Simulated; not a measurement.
# Al2BC3: a trial structure relaxed, part 2 of 3

Aim: relax a trial structure of Al2BC3 and see where it ends.

DFT PBE, scalar-relativistic, plane waves, PAW. The steps go on from the part before.

### 4 Coarse relaxation

input.yaml

```yaml
crystal:
  lattice:
    - [4.77720601, 0.0, 0.0]
    - [-2.38860301, 4.13718177, 0.0]
    - [0.0, 0.0, 3.92275405]
  atoms:
    - { symbol: Al, position: [0.33333333, 0.66666667, 0.0] }
    - { symbol: Al, position: [0.66666667, 0.33333333, 0.0] }
    - { symbol: B, position: [0.0, 0.0, 0.0] }
    - { symbol: C, position: [0.5, 0.0, 0.5] }
    - { symbol: C, position: [0.0, 0.5, 0.5] }
    - { symbol: C, position: [0.5, 0.5, 0.5] }
basis:
  ecutwfc: 420
kpoints:
  mp_grid: { grid: [6, 6, 4] }
hamiltonian:
  xc: pbe
scf:
  occupations: { method: gaussian, width: 0.1 }
  lower_state_search: "off"
output:
  forces: true
  stress: true
  eigenvalues: true
relax:
  adjacent_minimum: "off"
  f_tol: 0.04
  max_steps: 70
  cell: { stress_tol: 0.4 }
```

Launch:

```console
> dft run input.yaml --threads 1 --pin off --max-ram 2560MiB --backend cpu --events-out ev --progress --plain --runs-dir out
```

Output:

```text
Warning: RAYON_NUM_THREADS=1 ignored (pool sized by the plan → 1); use --threads N
Engine: dft, x86_64-unknown-linux-gnu
Pseudopotentials: kind: paw
Pseudopotential: Al, paw, valence charge 3, recommended cutoff 420 eV (normal), Al.paw
Pseudopotential: B, paw, valence charge 3, recommended cutoff 420 eV (normal), B.paw
Pseudopotential: C, paw, valence charge 4, recommended cutoff 420 eV (normal), C.paw
Functional definition: PBE
  parameter kappa = 0.804
  parameter beta = 0.06672455060314922
  exchange = pbe_x(kappa = kappa, mu = beta*pi^2/3)
  correlation = pbe_c(beta = beta)
Crystal: 6 atoms, lattice volume = 77.530 Å³
Basis set: ecut = 420 eV, 1519 PW (Γ), exchange–correlation on 64×64×54 points (8 copies of the dense FFT grid, shifted against one another)
Bands: 17, of which v1, the nominal top of the filled ones, is band 11 counted from 1 (10 counted from 0)
Symmetry: 24 space group operations
Space group: P6/mmm (ITA 191), of the structure as read, at distance tolerance 4.3e-5 Å
k-points: 21 of 144
Non-local potential: Al, projectors of the file, l = 0: 2, l = 1: 2, l = 2: 1
Non-local potential: B, projectors of the file, l = 0: 2, l = 1: 2, l = 2: 1
Non-local potential: C, projectors of the file, l = 0: 2, l = 1: 2, l = 2: 1
PAW form: soft (Blöchl's): semilocal exchange-correlation on the pseudo side does not see the compensation charge
PAW one-centre angular grid: Al, 110 points (default); XC on 64 Gauss nodes
PAW one-centre angular grid: B, 110 points (default); XC on 64 Gauss nodes
PAW one-centre angular grid: C, 110 points (default); XC on 64 Gauss nodes
Initial density: superposition of atomic densities (neutral atoms: chi_scale 0, normalization atom), corrected by the library's trained network
Initial wavefunctions: pseudopotential atomic-orbital guess
Functional: x = pbe(κ = 0.804, μ = 0.2195149727645171), c = pbe(β = 0.06672455060314922)
SCF iter   1: F=—  HF=-1969.802787 eV  |F-HF|=—  |Δ(HF+E_count)|=         —  Δρ=5.19e-3  dr2=2.24e-2  ethr=1.77e-3  ⟨swp⟩=5.4  Hψ=1892  notcnv=0
preconditioner: auto → none  [metal: Δε(μ)=0.026 eV  Ē_g=7.468 eV  σ=0.100 eV  W_gap=0.14  n_scr=8 (ndim 8)  ℏωp=19.3 eV  f_vac=0.000  D(μ)=5.79/eV (n_scr^D=70)  sad-step TF]
SCF iter   2: F=—  HF=-1969.800584 eV  |F-HF|=—  |Δ(HF+E_count)|=   2.20e-3  Δρ=3.15e-3  dr2=1.03e-2  ethr=1.07e-4  ⟨swp⟩=1.0  Hψ=525  notcnv=0
SCF iter   3: F=—  HF=-1969.798686 eV  |F-HF|=—  |Δ(HF+E_count)|=   1.90e-3  Δρ=4.32e-4  dr2=1.61e-4  ethr=4.90e-5  ⟨swp⟩=2.3  Hψ=471  notcnv=0
SCF iter   4: F=—  HF=-1969.798688 eV  |F-HF|=—  |Δ(HF+E_count)|=   1.64e-6  Δρ=1.76e-4  dr2=5.10e-5  ethr=7.65e-7  ⟨swp⟩=2.0  Hψ=531  notcnv=0
SCF iter   5: F=—  HF=-1969.798724 eV  |F-HF|=—  |Δ(HF+E_count)|=   3.64e-5  Δρ=2.47e-5  dr2=3.20e-7  ethr=2.43e-7  ⟨swp⟩=2.4  Hψ=511  notcnv=0
SCF iter   6: F=-1969.798724 eV  HF=-1969.798724 eV  |F-HF|=4.74e-8  |Δ(HF+E_count)|=   2.77e-7  Δρ=6.64e-6  dr2=6.52e-8  ethr=4.76e-10  ⟨swp⟩=7.4  Hψ=1711  notcnv=0
SCF 1 converged in 6 iterations: F = -1969.798724 eV  dr2 = 6.52e-8
relax step   1: F+E_penalty+E_count = -1969.79872439 eV  Δ(F+E_penalty+E_count) = +0.000e0 eV  max|allowed force component| = 4.048e-18 eV/Å  Δτ_max = 0.0000 Å  P = -23.595 GPa  Ω = 77.530 Å³  (6 SCF iters, dr2 threshold 1.00e-7 eV, accepted)
Crystal: 6 atoms, lattice volume = 71.155 Å³
Basis set: ecut = 420 eV, 1375 PW (Γ), exchange–correlation on 64×64×54 points (8 copies of the dense FFT grid, shifted against one another)
Initial density: handed on by an earlier stage of this run
Initial wavefunctions: those handed on with the density
iter 1 solved again at ethr=1.27e-3 eV; its pass at ethr=3.10e-3 eV (dr2=2.66e-1 eV) is discarded
SCF iter   1: F=—  HF=-1971.004097 eV  |F-HF|=—  |Δ(HF+E_count)|=         —  Δρ=1.34e-2  dr2=2.71e-1  ethr=1.27e-3  ⟨swp⟩=1.0  Hψ=2478  notcnv=0
preconditioner: auto → none  [metal: Δε(μ)=0.032 eV  Ē_g=7.935 eV  σ=0.100 eV  W_gap=0.18  n_scr=8 (ndim 8)  ℏωp=20.2 eV  f_vac=0.000  D(μ)=4.53/eV (n_scr^D=46)]
SCF iter   2: F=—  HF=-1970.956914 eV  |F-HF|=—  |Δ(HF+E_count)|=   4.72e-2  Δρ=3.73e-3  dr2=1.39e-2  ethr=1.27e-3  ⟨swp⟩=1.7  Hψ=396  notcnv=0
SCF iter   3: F=—  HF=-1970.953713 eV  |F-HF|=—  |Δ(HF+E_count)|=   3.20e-3  Δρ=8.19e-4  dr2=4.68e-4  ethr=6.61e-5  ⟨swp⟩=1.3  Hψ=418  notcnv=0
SCF iter   4: F=—  HF=-1970.953745 eV  |F-HF|=—  |Δ(HF+E_count)|=   3.12e-5  Δρ=1.19e-4  dr2=4.65e-6  ethr=2.23e-6  ⟨swp⟩=2.6  Hψ=578  notcnv=0
iter 5 did not close the SCF: its close was put off for the readings that it lacked (scf_convergence_deferred on its scf_iter line)
SCF iter   5: F=-1970.953752 eV  HF=-1970.953752 eV  |F-HF|=5.04e-8  |Δ(HF+E_count)|=   7.26e-6  Δρ=1.50e-5  dr2=1.14e-7  ethr=2.22e-8  ⟨swp⟩=2.1  Hψ=541  notcnv=0
SCF iter   6: F=-1970.953752 eV  HF=-1970.953752 eV  |F-HF|=1.76e-9  |Δ(HF+E_count)|=   1.02e-7  Δρ=2.82e-6  dr2=4.17e-9  ethr=5.43e-10  ⟨swp⟩=2.7  Hψ=1265  notcnv=0
the search or the solves at the SCF's close seem to have found levels that the self-consistency loop had missed (the run counts 2). By its estimate they hold under 1e-12 electrons; where the run keeps them, the occupations were computed again with them
SCF 2 converged in 6 iterations: F = -1970.953752 eV  dr2 = 4.17e-9
relax step   2: F+E_penalty+E_count = -1970.95375186 eV  Δ(F+E_penalty+E_count) = -1.155e0 eV  max|allowed force component| = 9.252e-18 eV/Å  Δτ_max = 0.0000 Å  P = -19.519 GPa  Ω = 71.155 Å³  energy of the carried Pulay correction = +9.062e-3 eV  (6 SCF iters, dr2 threshold 6.00e-7 eV, accepted)
Crystal: 6 atoms, lattice volume = 66.423 Å³
Basis set: ecut = 420 eV, 1289 PW (Γ), exchange–correlation on 64×64×54 points (8 copies of the dense FFT grid, shifted against one another)
iter 1 solved again at ethr=1.38e-3 eV; its pass at ethr=3.10e-3 eV (dr2=2.89e-1 eV) is discarded
SCF iter   1: F=—  HF=-1971.916671 eV  |F-HF|=—  |Δ(HF+E_count)|=         —  Δρ=1.48e-2  dr2=2.96e-1  ethr=1.38e-3  ⟨swp⟩=1.0  Hψ=2520  notcnv=0
preconditioner: auto → none  [metal: Δε(μ)=0.054 eV  Ē_g=8.339 eV  σ=0.100 eV  W_gap=0.28  n_scr=8 (ndim 8)  ℏωp=20.9 eV  f_vac=0.000  D(μ)=2.60/eV (n_scr^D=20)]
SCF iter   2: F=—  HF=-1971.859162 eV  |F-HF|=—  |Δ(HF+E_count)|=   5.75e-2  Δρ=4.15e-3  dr2=1.39e-2  ethr=1.38e-3  ⟨swp⟩=2.3  Hψ=507  notcnv=0  defer=1
SCF iter   3: F=—  HF=-1971.855794 eV  |F-HF|=—  |Δ(HF+E_count)|=   3.37e-3  Δρ=8.96e-4  dr2=3.41e-4  ethr=6.64e-5  ⟨swp⟩=1.6  Hψ=455  notcnv=0  defer=1
SCF iter   4: F=—  HF=-1971.855792 eV  |F-HF|=—  |Δ(HF+E_count)|=   2.43e-6  Δρ=1.33e-4  dr2=6.05e-6  ethr=1.63e-6  ⟨swp⟩=2.4  Hψ=572  notcnv=0  defer=1
iter 5 did not close the SCF: its close was put off for the readings that it lacked (scf_convergence_deferred on its scf_iter line)
SCF iter   5: F=-1971.855795 eV  HF=-1971.855795 eV  |F-HF|=3.13e-7  |Δ(HF+E_count)|=   2.80e-6  Δρ=2.78e-5  dr2=2.16e-7  ethr=2.88e-8  ⟨swp⟩=2.1  Hψ=534  notcnv=0  defer=1
SCF iter   6: F=-1971.855795 eV  HF=-1971.855795 eV  |F-HF|=4.04e-9  |Δ(HF+E_count)|=   3.53e-7  Δρ=3.24e-6  dr2=2.89e-9  ethr=1.03e-9  ⟨swp⟩=3.8  Hψ=1418  notcnv=0
SCF 3 converged in 6 iterations: F = -1971.855795 eV  dr2 = 2.89e-9
relax step   3: F+E_penalty+E_count = -1971.85579505 eV  Δ(F+E_penalty+E_count) = -9.020e-1 eV  max|allowed force component| = 1.311e-17 eV/Å  Δτ_max = 0.0000 Å  P = -14.063 GPa  Ω = 66.423 Å³  energy of the carried Pulay correction = +1.645e-2 eV  (6 SCF iters, dr2 threshold 6.00e-7 eV, accepted)
Crystal: 6 atoms, lattice volume = 62.603 Å³
Basis set: ecut = 420 eV, 1277 PW (Γ), exchange–correlation on 64×64×54 points (8 copies of the dense FFT grid, shifted against one another)
iter 1 solved again at ethr=1.45e-3 eV; its pass at ethr=3.10e-3 eV (dr2=3.05e-1 eV) is discarded
SCF iter   1: F=—  HF=-1972.531182 eV  |F-HF|=—  |Δ(HF+E_count)|=         —  Δρ=1.58e-2  dr2=3.11e-1  ethr=1.45e-3  ⟨swp⟩=1.0  Hψ=2556  notcnv=0
preconditioner: auto → none  [metal: Δε(μ)=0.022 eV  Ē_g=8.653 eV  σ=0.100 eV  W_gap=0.13  n_scr=8 (ndim 8)  ℏωp=21.5 eV  f_vac=0.000  D(μ)=2.94/eV (n_scr^D=26)]
SCF iter   2: F=—  HF=-1972.471369 eV  |F-HF|=—  |Δ(HF+E_count)|=   5.98e-2  Δρ=5.65e-3  dr2=3.28e-2  ethr=1.45e-3  ⟨swp⟩=1.8  Hψ=387  notcnv=0
SCF iter   3: F=—  HF=-1972.464062 eV  |F-HF|=—  |Δ(HF+E_count)|=   7.31e-3  Δρ=7.29e-4  dr2=1.94e-4  ethr=1.56e-4  ⟨swp⟩=1.7  Hψ=452  notcnv=0
SCF iter   4: F=—  HF=-1972.464149 eV  |F-HF|=—  |Δ(HF+E_count)|=   8.66e-5  Δρ=1.43e-4  dr2=6.32e-6  ethr=9.26e-7  ⟨swp⟩=2.6  Hψ=608  notcnv=0
iter 5 did not close the SCF: its close was put off for the readings that it lacked (scf_convergence_deferred on its scf_iter line)
SCF iter   5: F=-1972.464155 eV  HF=-1972.464155 eV  |F-HF|=3.29e-7  |Δ(HF+E_count)|=   6.00e-6  Δρ=2.62e-5  dr2=2.26e-7  ethr=3.01e-8  ⟨swp⟩=2.1  Hψ=551  notcnv=0
SCF iter   6: F=-1972.464155 eV  HF=-1972.464155 eV  |F-HF|=1.50e-8  |Δ(HF+E_count)|=   3.87e-7  Δρ=5.15e-6  dr2=5.95e-9  ethr=1.08e-9  ⟨swp⟩=3.8  Hψ=1488  notcnv=0
SCF 4 converged in 6 iterations: F = -1972.464155 eV  dr2 = 5.95e-9
relax step   4: F+E_penalty+E_count = -1972.46415522 eV  Δ(F+E_penalty+E_count) = -6.084e-1 eV  max|allowed force component| = 2.120e-17 eV/Å  Δτ_max = 0.0000 Å  P = -6.808 GPa  Ω = 62.603 Å³  energy of the carried Pulay correction = +2.288e-2 eV  (6 SCF iters, dr2 threshold 6.00e-7 eV, accepted)
Crystal: 6 atoms, lattice volume = 60.340 Å³
Basis set: ecut = 420 eV, 1217 PW (Γ), exchange–correlation on 64×64×54 points (8 copies of the dense FFT grid, shifted against one another)
iter 1 solved again at ethr=2.12e-3 eV; its pass at ethr=3.10e-3 eV (dr2=4.46e-1 eV) is discarded
SCF iter   1: F=—  HF=-1972.795414 eV  |F-HF|=—  |Δ(HF+E_count)|=         —  Δρ=1.86e-2  dr2=4.51e-1  ethr=2.12e-3  ⟨swp⟩=1.0  Hψ=2538  notcnv=0
preconditioner: auto → none  [insulator: Δε(μ)=0.133 eV  Ē_g=8.803 eV  σ=0.100 eV  W_gap=0.65  n_scr=8 (ndim 8)  ℏωp=21.9 eV  f_vac=0.000  D(μ)=2.07/eV (n_scr^D=8)  ε∞_Penn≈7.2]
SCF iter   2: F=—  HF=-1972.707306 eV  |F-HF|=—  |Δ(HF+E_count)|=   8.81e-2  Δρ=4.91e-3  dr2=1.88e-2  ethr=2.12e-3  ⟨swp⟩=2.0  Hψ=443  notcnv=0
SCF iter   3: F=—  HF=-1972.703123 eV  |F-HF|=—  |Δ(HF+E_count)|=   4.18e-3  Δρ=1.27e-3  dr2=4.69e-4  ethr=8.96e-5  ⟨swp⟩=1.2  Hψ=474  notcnv=0
SCF iter   4: F=—  HF=-1972.703202 eV  |F-HF|=—  |Δ(HF+E_count)|=   7.94e-5  Δρ=1.64e-4  dr2=9.50e-6  ethr=2.23e-6  ⟨swp⟩=2.8  Hψ=606  notcnv=0
iter 5 did not close the SCF: its close was put off for the readings that it lacked (scf_convergence_deferred on its scf_iter line)
SCF iter   5: F=-1972.703206 eV  HF=-1972.703205 eV  |F-HF|=5.44e-7  |Δ(HF+E_count)|=   3.14e-6  Δρ=3.67e-5  dr2=3.67e-7  ethr=4.52e-8  ⟨swp⟩=2.4  Hψ=527  notcnv=0
SCF iter   6: F=-1972.703206 eV  HF=-1972.703206 eV  |F-HF|=2.71e-9  |Δ(HF+E_count)|=   6.08e-7  Δρ=5.53e-6  dr2=1.76e-8  ethr=1.75e-9  ⟨swp⟩=4.7  Hψ=1613  notcnv=0
SCF 5 converged in 6 iterations: F = -1972.703206 eV  dr2 = 1.76e-8
relax step   5: F+E_penalty+E_count = -1972.70320609 eV  Δ(F+E_penalty+E_count) = -2.391e-1 eV  max|allowed force component| = 2.776e-17 eV/Å  Δτ_max = 0.0000 Å  P = +1.233 GPa  Ω = 60.340 Å³  energy of the carried Pulay correction = +2.712e-2 eV  (6 SCF iters, dr2 threshold 6.00e-7 eV, accepted)
Crystal: 6 atoms, lattice volume = 60.893 Å³
iter 1 solved again at ethr=2.08e-6 eV; its pass at ethr=3.10e-3 eV (dr2=4.36e-4 eV) is discarded
SCF iter   1: F=—  HF=-1972.704984 eV  |F-HF|=—  |Δ(HF+E_count)|=         —  Δρ=7.32e-4  dr2=4.21e-4  ethr=2.08e-6  ⟨swp⟩=2.0  Hψ=2202  notcnv=0
preconditioner: auto → none  [metal: Δε(μ)=0.048 eV  Ē_g=8.664 eV  σ=0.100 eV  W_gap=0.25  n_scr=8 (ndim 8)  ℏωp=21.8 eV  f_vac=0.000  D(μ)=3.30/eV (n_scr^D=32)]
SCF iter   2: F=—  HF=-1972.704860 eV  |F-HF|=—  |Δ(HF+E_count)|=   1.24e-4  Δρ=2.75e-4  dr2=5.45e-5  ethr=2.01e-6  ⟨swp⟩=1.5  Hψ=424  notcnv=0
iter 3 did not close the SCF: its close was put off for the readings that it lacked (scf_convergence_deferred on its scf_iter line)
SCF iter   3: F=-1972.704839 eV  HF=-1972.704839 eV  |F-HF|=1.82e-7  |Δ(HF+E_count)|=   2.06e-5  Δρ=3.12e-5  dr2=4.45e-7  ethr=2.59e-7  ⟨swp⟩=2.2  Hψ=581  notcnv=0
iter 4 did not close the SCF: its close was put off for the readings that it lacked (scf_convergence_deferred on its scf_iter line)
SCF iter   4: F=-1972.704839 eV  HF=-1972.704839 eV  |F-HF|=3.73e-9  |Δ(HF+E_count)|=   5.26e-8  Δρ=4.09e-6  dr2=1.28e-8  ethr=2.12e-9  ⟨swp⟩=2.0  Hψ=480  notcnv=0
iter 5 did not close the SCF: its close was put off for the readings that it lacked (scf_convergence_deferred on its scf_iter line)
SCF iter   5: F=-1972.704839 eV  HF=-1972.704839 eV  |F-HF|=2.26e-10  |Δ(HF+E_count)|=   2.18e-9  Δρ=8.07e-7  dr2=2.29e-10  ethr=6.10e-11  ⟨swp⟩=2.1  Hψ=583  notcnv=0
SCF iter   6: F=-1972.704839 eV  HF=-1972.704839 eV  |F-HF|=4.55e-13  |Δ(HF+E_count)|=  2.56e-10  Δρ=1.01e-7  dr2=5.71e-12  ethr=1.09e-12  ⟨swp⟩=1.0  Hψ=989  notcnv=0
SCF 6 converged in 6 iterations: F = -1972.704839 eV  dr2 = 5.71e-12
relax step   6: F+E_penalty+E_count = -1972.70483917 eV  Δ(F+E_penalty+E_count) = -1.633e-3 eV  max|allowed force component| = 2.776e-17 eV/Å  Δτ_max = 0.0000 Å  P = +0.121 GPa  Ω = 60.893 Å³  energy of the carried Pulay correction = +2.625e-2 eV  (6 SCF iters, dr2 threshold 6.00e-7 eV, accepted)
Basis set: ecut = 420 eV, 1217 PW (Γ), exchange–correlation on 64×64×48 points (8 copies of the dense FFT grid, shifted against one another)
Initial wavefunctions: pseudopotential atomic-orbital guess (no wavefunctions were taken with the density)
iter 1 solved again at ethr=1.16e-7 eV; its pass at ethr=3.10e-3 eV (dr2=2.43e-5 eV) is discarded
SCF iter   1: F=—  HF=-1972.696923 eV  |F-HF|=—  |Δ(HF+E_count)|=         —  Δρ=3.77e-4  dr2=1.17e-5  ethr=1.16e-7  ⟨swp⟩=3.0  Hψ=2914  notcnv=0
preconditioner: auto → none  [metal: Δε(μ)=0.047 eV  Ē_g=8.666 eV  σ=0.100 eV  W_gap=0.25  n_scr=8 (ndim 8)  ℏωp=21.8 eV  f_vac=0.000  D(μ)=3.30/eV (n_scr^D=32)]
SCF iter   2: F=—  HF=-1972.696977 eV  |F-HF|=—  |Δ(HF+E_count)|=   5.43e-5  Δρ=1.87e-4  dr2=2.36e-6  ethr=5.59e-8  ⟨swp⟩=2.0  Hψ=578  notcnv=0
SCF iter   3: F=—  HF=-1972.696989 eV  |F-HF|=—  |Δ(HF+E_count)|=   1.16e-5  Δρ=2.30e-5  dr2=6.07e-8  ethr=1.13e-8  ⟨swp⟩=2.0  Hψ=571  notcnv=0
iter 4 did not close the SCF: its close was put off for the readings that it lacked (scf_convergence_deferred on its scf_iter line)
SCF iter   4: F=-1972.696989 eV  HF=-1972.696989 eV  |F-HF|=1.58e-9  |Δ(HF+E_count)|=   1.79e-7  Δρ=2.57e-6  dr2=9.90e-10  ethr=2.89e-10  ⟨swp⟩=2.0  Hψ=579  notcnv=0
iter 5 did not close the SCF: its close was put off for the readings that it lacked (scf_convergence_deferred on its scf_iter line)
SCF iter   5: F=-1972.696989 eV  HF=-1972.696989 eV  |F-HF|=1.82e-11  |Δ(HF+E_count)|=   1.73e-9  Δρ=2.74e-7  dr2=1.11e-11  ethr=4.72e-12  ⟨swp⟩=2.2  Hψ=564  notcnv=0
SCF iter   6: F=-1972.696989 eV  HF=-1972.696989 eV  |F-HF|=6.82e-13  |Δ(HF+E_count)|=  2.02e-11  Δρ=2.20e-8  dr2=1.87e-13  ethr=1.00e-12  ⟨swp⟩=1.7  Hψ=889  notcnv=0
SCF 7 converged in 6 iterations: F = -1972.696989 eV  dr2 = 1.87e-13
relax step   7: F+E_penalty+E_count = -1972.69698911 eV  Δ(F+E_penalty+E_count) = +7.850e-3 eV  max|allowed force component| = 6.476e-17 eV/Å  Δτ_max = 0.0000 Å  P = -0.064 GPa  Ω = 60.893 Å³  stress off target by 9.15e-2 GPa  SCF on the basis re-selected at this cell (its energy is not comparable with the rows above)  (6 SCF iters)
basis re-selected at this cell: Δ(F+E_penalty+E_count) = +7.850e-3 eV, ΔP = -0.185 GPa vs the last step (what re-selecting the basis moved, of the pressure what is left beyond the Pulay correction that the steps carried, after the strain that the cell walked since its last selection, with what the two solves' SCF thresholds leave and, on support functions, any second-order correction that the steps lacked; it is no measure of the basis error at this ecutwfc). The dense FFT grid was sized anew with the basis: this SCF ran on 32×32×24 points, the steps before it on 32×32×27, so part of this shift can come from that change (see relax.cell in the input reference). This SCF's stress stands 9.15e-2 GPa from its target on what of the cell is left free (relax.cell.stress_tol is 4.00e-1 GPa) and its largest allowed force component is 6.48e-17 eV/Å (relax.f_tol is 4.00e-2 eV/Å): within both
SCF converged after 6 iterations
Free energy (F): -1972.696989 eV
Harris-Foulkes:  -1972.696989 eV  (|F-HF|=6.82e-13)
Internal energy: -1972.680474 eV  (E = F + TS)
E sigma→0 (E₀):  -1972.688732 eV
Entropy (-TS):   -0.016515 eV (-2.752 meV/atom)
Fermi energy:    8.454995 eV
--- Per-component energies (eV) ---
  E_band       = 53.813008
  E_kinetic    = 339.334332
  E_local      = -274.687823  (includes V_loc(G=0)·N_el)
  E_nonlocal   = 118.382868
  E_hartree    = 82.885590
  E_xc         = -251.762983
  E_vxc        = -269.466108  (∫ρ·V_xc dr)
  E_paw        = -1307.462664  (= ΣΔE_a)
  E_vpaw       = -25.521455  (= ΣTr[D̂ρ^β])
  E_aug_tail   = 0.000011  (compensation charges beyond the density's cutoff)
  E_ewald      = -679.369803
  E_smearing   = -0.016515  (= −TS)
  E_closure    = 0.000000  (closes the sum)
  Σ components = -1972.696989   (vs F -1972.696989, Δ=0.00e0)
--- Forces (eV/Å), atoms counted from 1 ---
  atom   1  Al     0.00000000    -0.00000000     0.00000000
  atom   2  Al     0.00000000     0.00000000     0.00000000
  atom   3  B      0.00000000     0.00000000     0.00000000
  atom   4  C      0.00000000     0.00000000     0.00000000
  atom   5  C      0.00000000     0.00000000     0.00000000
  atom   6  C     -0.00000000    -0.00000000     0.00000000
  max |Σ_I F_I| component: 2.78e-17 eV/Å
--- Stress (GPa, compression-positive) ---
       -0.050952      -0.000000       0.000000
       -0.000000      -0.050952       0.000000
        0.000000       0.000000      -0.091505
  P = ⅓ Tr σ = -0.0645 GPa (-0.645 kbar)
--- Band table (eV; the first three rows and the last of 21) ---
  k-point 0: bands = ["-6.7265", "-0.8379", "-0.8379", "0.4125", "3.1763", "3.1763", "3.2537", "4.7957", "8.2504", "8.2504", "10.9360", "10.9360", "10.9997", "12.1676", "12.2950", "13.0432", "13.0432"]
  k-point 1: bands = ["-6.0378", "-0.2972", "-0.2972", "0.8678", "0.9311", "3.9059", "3.9059", "4.9198", "6.0606", "6.0606", "9.5591", "9.5591", "10.3304", "12.3442", "12.6259", "12.6259", "12.6382"]
  k-point 2: bands = ["-4.8791", "-1.4638", "0.5466", "0.5466", "1.4198", "4.1352", "4.1352", "5.3322", "5.3322", "6.0022", "7.3294", "7.3294", "8.2618", "10.5569", "12.5338", "12.6015", "12.6015"]
  k-point 20: bands = ["-3.2450", "-3.2450", "-0.3318", "0.8223", "0.8223", "1.6719", "5.7174", "5.7174", "5.9824", "6.0325", "10.0843", "10.0843", "10.3091", "10.3970", "10.3970", "11.5829", "14.5494"]
--- Relaxed structure (6 steps of the walk, 6 accepted, 1 SCFs on fresh bases) ---
  F+E_penalty+E_count = -1972.69698911 eV   max|allowed force component| = 6.476e-17 eV/Å   (the final SCF, on the basis selected at the relaxed cell)
  cell:  # Å, volume = 60.8933 Å³
    - [4.716550899600586, 2.8500992248139543e-9, 0.0]
    - [-2.358275452268551, 4.084652895871405, 0.0]
    - [0.0, 0.0, 3.1607487968339343]
  atoms:
    - { symbol: Al, position: [0.3333333333333333, 0.6666666666666666, 0.0] }
    - { symbol: Al, position: [0.6666666666666665, 0.3333333333333333, 0.0] }
    - { symbol: B, position: [-3.1047185675390454e-35, 1.6855809909594898e-35, 0.0] }
    - { symbol: C, position: [0.5, 0.0, 0.49999999999999994] }
    - { symbol: C, position: [-5.551115123125783e-17, 0.49999999999999994, 0.49999999999999994] }
    - { symbol: C, position: [0.4999999999999999, 0.49999999999999983, 0.49999999999999994] }
```

It took 28 s on 1 thread of Intel Xeon at 2.50GHz (Skylake/Cascade Lake), shared host; peak memory 0.37 GiB.

The steps of the relaxation:

```
step  E - E(step 1) (eV/cell)  largest force component (eV/Å)  pressure (GPa)  volume (Å³)
   1                   0.0000                          0.0000          -23.59        77.53
   2                  -1.1550                          0.0000          -19.52        71.16
   3                  -2.0571                          0.0000          -14.06        66.42
   4                  -2.6654                          0.0000           -6.81        62.60
   5                  -2.9045                          0.0000            1.23        60.34
   6                  -2.9061                          0.0000            0.12        60.89
   7                  -2.8983                          0.0000           -0.06        60.89
```

Step 1 is the start. Step 7 repeats the geometry before it on a plane-wave basis chosen anew for that cell, so its energy need not be comparable with the rows above.

|  | before | after | change |
| --- | --- | --- | --- |
| a (Å) | 4.777 | 4.717 | -1.3 % |
| b (Å) | 4.777 | 4.717 | -1.3 % |
| c (Å) | 3.923 | 3.161 | -19.4 % |
| volume (Å³/atom) | 12.92 | 10.15 | -21.5 % |
| shortest distance (Å) | 2.389 | 2.086 | -12.7 % |
| space group (0.01 Å) | P6/mmm | P6/mmm | same |

The run keeps the 24 symmetry operations of the start, so it could not have lowered the symmetry.

[end of part 2 of 3]
